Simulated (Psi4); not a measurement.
**CH3I (methyl iodide): wB97M-V/def2-SVPD (core potential)**

What is the vertical electron affinity of CH3I (methyl iodide) at wB97M-V/def2-SVPD (core potential)? 

The calculation is run with Psi4 1.11.

1 further run of the same task is left out (it didn't finish).

**The experiment to reproduce.**

NIST CCCBDB quotes, for the gas: dipole moment 1.62 D.

How close the calculation comes is told below.

## Step 1: Starting point

The species is CH3I (5 atoms), meant as a singlet with charge 0. SMILES: `CI`. The shape is that of a PBE0-D4/def2-TZVP optimisation.

Bond lengths: C1–I2 2.129 Å, C1–H3 1.086 Å, C1–H4 1.086 Å, C1–H5 1.086 Å. Angles: I2–C1–H3 107.7°, I2–C1–H4 107.7°, I2–C1–H5 107.7°, H3–C1–H4 111.2°, H3–C1–H5 111.2°, H4–C1–H5 111.2°.

## Step 2: The energy at wB97M-V/def2-SVPD (core potential)

Input file job.json:

```json
{
  "schema_name": "qcschema_input",
  "schema_version": 1,
  "molecule": {
    "schema_name": "qcschema_molecule",
    "schema_version": 2,
    "symbols": ["C", "I", "H", "H", "H"],
    "geometry": [-0.08333692, -0.30751513, 0.28946825, 0.6955326, 2.56649374, -2.41593926, 1.43742018, -1.68108146, 0.19547327, -0.16673054, 0.58093961, 2.13661884, -1.88288532, -1.15881785, -0.2056211],
    "molecular_charge": 0,
    "molecular_multiplicity": 1,
    "fix_symmetry": "c1"
  },
  "driver": "energy",
  "model": {
    "method": "wb97m-v",
    "basis": "def2-SVPD"
  },
  "keywords": {
    "puream": true,
    "e_convergence": 1e-09,
    "d_convergence": 1e-08,
    "scf_type": "pk",
    "dft_radial_points": 99,
    "dft_spherical_points": 590
  }
}
```

Run with:

```
psi4 --qcschema job.json -n 1 --memory 2200MB
```

stdout:

```text
Psi4 1.11 release

   => Loading Basis Set <=

    Name: DEF2-SVPD
    Role: ORBITAL
    Keyword: BASIS

    !!!  WARNING: ECP capability is in beta. Please check occupations closely.  !!!

         ---------------------------------------------------------
                                   SCF
                              RKS Reference
                        1 Threads,   2098 MiB Core
         ---------------------------------------------------------

  ==> Geometry <==

    Molecular point group: c1
    Full point group: C1

    Geometry (in Bohr), charge = 0, multiplicity = 1:

       Center              X                  Y                   Z               Mass
    ------------   -----------------  -----------------  -----------------  -----------------
         C           -0.693852114187    -2.560297064656     2.410098982618    12.000000000000
         I            0.085017405813     0.313711805344    -0.295308527382   126.904471900000
         H            0.826904985813    -3.933863394656     2.316104002618     1.007825032230
         H           -0.777245734187    -1.671842324656     4.257249572618     1.007825032230
         H           -2.493400514187    -3.411599784656     1.915009632618     1.007825032230

  Running in c1 symmetry.

  Rotational constants: A =      5.21312  B =      0.25303  C =      0.25303 [cm^-1]
  Rotational constants: A = 156285.50166  B =   7585.60636  C =   7585.60535 [MHz]
  Nuclear repulsion =   61.822912964280881

  Charge       = 0
  Multiplicity = 1
  Electrons    = 34
  Nalpha       = 17
  Nbeta        = 17

  ==> Algorithm <==

  SCF Algorithm Type is PK.
  DIIS enabled.
  MOM disabled.
  Fractional occupation disabled.
  Guess Type is SAD.
  Energy threshold   = 1.00e-09
  Density threshold  = 1.00e-08
  Integral threshold = 1.00e-12

  ==> Primary Basis <==

  Basis Set: DEF2-SVPD
    Blend: DEF2-SVPD
    Number of shells: 33
    Number of basis functions: 79
    Number of Cartesian functions: 84
    Spherical Harmonics?: true
    Max angular momentum: 2

  Core potential: DEF2-SVPD
    Number of shells: 4
    Number of ECP primitives: 29
    Number of ECP core electrons: 28
    Max angular momentum: 3

  ==> DFT Potential <==

   => LibXC <=

    Version 7.1.2

   => Composite Functional: WB97M-V <=

    wB97M-V Hyb-GGA Exchange-Correlation Functional

    Deriv               =              1
    GGA                 =           TRUE
    Meta                =           TRUE

    Exchange Hybrid     =           TRUE
    MP2 Hybrid          =          FALSE

   => Exchange-Correlation Functionals <=

    1.0000   wB97M-V exchange-correlation functional

   => Exact (HF) Exchange <=

    0.8500            HF,LR [omega = 0.3000]
    0.1500               HF

   => LibXC Density Thresholds  <==

    XC_HYB_MGGA_XC_WB97M_V:  1.00E-13

   => VV10 Non-Local Parameters <=

    VV10 B              =     6.0000E+00
    VV10 C              =     1.0000E-02

   => Molecular Quadrature <=

    Radial Scheme          =       TREUTLER
    Pruning Scheme         =           NONE
    Nuclear Scheme         =       TREUTLER

    Blocking Scheme        =         OCTREE
    BS radius alpha        =              1
    Pruning alpha          =              1
    Radial Points          =             99
    Spherical Points       =            590
    Total Points           =         280505
    Total Blocks           =           2111
    Max Points             =            256
    Max Functions          =             79
    Weights Tolerance      =       1.00E-15

  ==> Integral Setup <==

  Using in-core PK algorithm.
   Calculation information:
      Number of atoms:                   5
      Number of AO shells:              33
      Number of primitives:             58
      Number of atomic orbitals:        84
      Number of basis functions:        79

      Integral cutoff                 1.00e-12
      Number of threads:                 1

  Performing in-core PK
  Using 14983140 doubles for integral storage.
  We computed 157176 shell quartets total.
  Whereas there are 157641 unique shell quartets.

  Computing range-separated integrals for PK
  We computed 157176 wK shell quartets total.
  Whereas there are 157641 wK unique shell quartets.

  ==> DiskJK: Disk-Based J/K Matrices <==

    J tasked:                  Yes
    K tasked:                  Yes
    wK tasked:                 Yes
    Omega:               3.000E-01
    Memory [MiB]:              297
    Schwarz Cutoff:          1E-12

  Cached 50.0% of DFT collocation blocks in 0.737 [GiB].

  Minimum eigenvalue in the overlap matrix is 5.3277628777E-04.
  Reciprocal condition number of the overlap matrix is 7.1793239243E-05.
    Using symmetric orthogonalization.

  ==> Pre-Iterations <==

  SCF Guess: Superposition of Atomic Densities via on-the-fly atomic UHF (no occupation information).

   -------------------------
    Irrep   Nso     Nmo
   -------------------------
     A         79      79
   -------------------------
    Total      79      79
   -------------------------

  ==> Iterations <==

                        Total Energy        Delta E     RMS |[F,P]|

   @RKS iter SAD:  -334.86234662452785   -3.34862e+02   0.00000e+00
   @RKS iter   1:  -337.19378947900469   -2.33144e+00   9.50407e-03 DIIS/ADIIS
   @RKS iter   2:  -337.45353688503542   -2.59747e-01   5.66988e-03 DIIS/ADIIS
   @RKS iter   3:  -337.52828828040168   -7.47514e-02   2.41890e-04 DIIS/ADIIS
   @RKS iter   4:  -337.52860994944666   -3.21669e-04   7.92854e-05 DIIS
   @RKS iter   5:  -337.52863794002695   -2.79906e-05   4.59626e-05 DIIS
   @RKS iter   6:  -337.52864666747274   -8.72745e-06   1.06584e-05 DIIS
   @RKS iter   7:  -337.52864718905278   -5.21580e-07   1.74703e-06 DIIS
   @RKS iter   8:  -337.52864722792270   -3.88699e-08   4.65728e-07 DIIS
   @RKS iter   9:  -337.52864723168000   -3.75729e-09   1.40330e-07 DIIS
   @RKS iter  10:  -337.52864723215708   -4.77087e-10   3.57788e-08 DIIS
   @RKS iter  11:  -337.52864723218767   -3.05818e-11   5.78727e-09 DIIS
  Energy and wave function converged.

  ==> Post-Iterations <==

   Electrons on quadrature grid:
      Ntotal   =   34.0000000656 ; deviation = 6.560e-08

    Orbital Energies [Eh]
    ---------------------

    Doubly Occupied:

       1A    -10.406738     2A     -7.008935     3A     -5.021320
       4A     -5.006150     5A     -5.006150     6A     -2.040099
       7A     -2.035124     8A     -2.035124     9A     -2.022472
      10A     -2.022472    11A     -0.875047    12A     -0.756075
      13A     -0.545201    14A     -0.545198    15A     -0.450862
      16A     -0.348388    17A     -0.348388

    Virtual:

      18A      0.022918    19A      0.064536    20A      0.065696
      21A      0.065697    22A      0.086409    23A      0.132294
      24A      0.150787    25A      0.150789    26A      0.173597
      27A      0.173612    28A      0.204247    29A      0.204254
      30A      0.238527    31A      0.248301    32A      0.248304
      33A      0.279306    34A      0.360673    35A      0.371565
      36A      0.371568    37A      0.387549    38A      0.397883
      39A      0.401458    40A      0.401504    41A      0.458359
      42A      0.458365    43A      0.460409    44A      0.474940
      45A      0.475025    46A      0.591493    47A      0.634112
      48A      0.634121    49A      0.716390    50A      0.716394
      51A      0.729846    52A      0.772140    53A      0.772152
      54A      0.828281    55A      0.938412    56A      0.938447
      57A      0.970553    58A      1.037212    59A      1.062640
      60A      1.062705    61A      1.179605    62A      1.612473
      63A      1.612477    64A      1.711961    65A      1.878757
      66A      1.878763    67A      1.973097    68A      2.094455
      69A      2.094462    70A      2.285036    71A      2.558477
      72A      2.558480    73A      2.841885    74A      3.066267
      75A      3.066276    76A     19.074089    77A     19.074091
      78A     19.642820    79A     56.408044

    Final Occupation by Irrep:
              A
    DOCC [    17 ]
    NA   [    17 ]
    NB   [    17 ]

  @RKS Final Energy:  -337.52864723218767

   => Energetics <=

    Nuclear Repulsion Energy =             61.8229129642808815
    One-Electron Energy =                -693.6869357971952468
    Two-Electron Energy =                 314.3616599220310377
    DFT Exchange-Correlation Energy =     -20.1573749718058117
    Empirical Dispersion Energy =           0.0000000000000000
    VV10 Nonlocal Energy =                  0.1310906505014509
    Total Energy =                       -337.5286472321876658

Computation Completed

Properties will be evaluated at   0.000000,   0.000000,   0.000000 [a0]

Properties computed using the SCF density matrix

 Multipole Moments:

 ------------------------------------------------------------------------------------
     Multipole            Electronic (a.u.)      Nuclear  (a.u.)        Total (a.u.)
 ------------------------------------------------------------------------------------

 L = 1.  Multiply by 2.5417464519 to convert [e a0] to [Debye]
 Dipole X            :          4.3540733           -4.4814188           -0.1273455
 Dipole Y            :         16.0663963          -16.5362928           -0.4698965
 Dipole Z            :        -15.1239122           15.5662439            0.4423317
 Magnitude           :                                                    0.6577818

 ------------------------------------------------------------------------------------

	total time  =        107 seconds =       1.78 minutes

    Psi4 run time: 0:01:46.66
```

The result, in JSON:

```text
{
 "driver": "energy",
 "model": {
  "method": "wb97m-v",
  "basis": "def2-SVPD"
 },
 "success": true,
 "return_result": -337.52864723218767,
 "properties": {
  "calcinfo_nbasis": 79,
  "calcinfo_nmo": 79,
  "calcinfo_nalpha": 17,
  "calcinfo_nbeta": 17,
  "calcinfo_natom": 5,
  "nuclear_repulsion_energy": 61.82291296428088,
  "return_energy": -337.52864723218767,
  "scf_one_electron_energy": -693.6869357971952,
  "scf_two_electron_energy": 314.36165992203104,
  "scf_vv10_energy": 0.13109065050145088,
  "scf_xc_energy": -20.15737497180581,
  "scf_dipole_moment": [-0.12734549511788007, -0.46989645020332205, 0.4423316918582554],
  "scf_total_energy": -337.52864723218767,
  "scf_iterations": 11
 }
}
```

Wall time 1.8 min (1 thread of AMD EPYC 7R43 (Zen 3), shared host); peak memory 1.1 GiB.

(Part 1 of 2 ends here.)
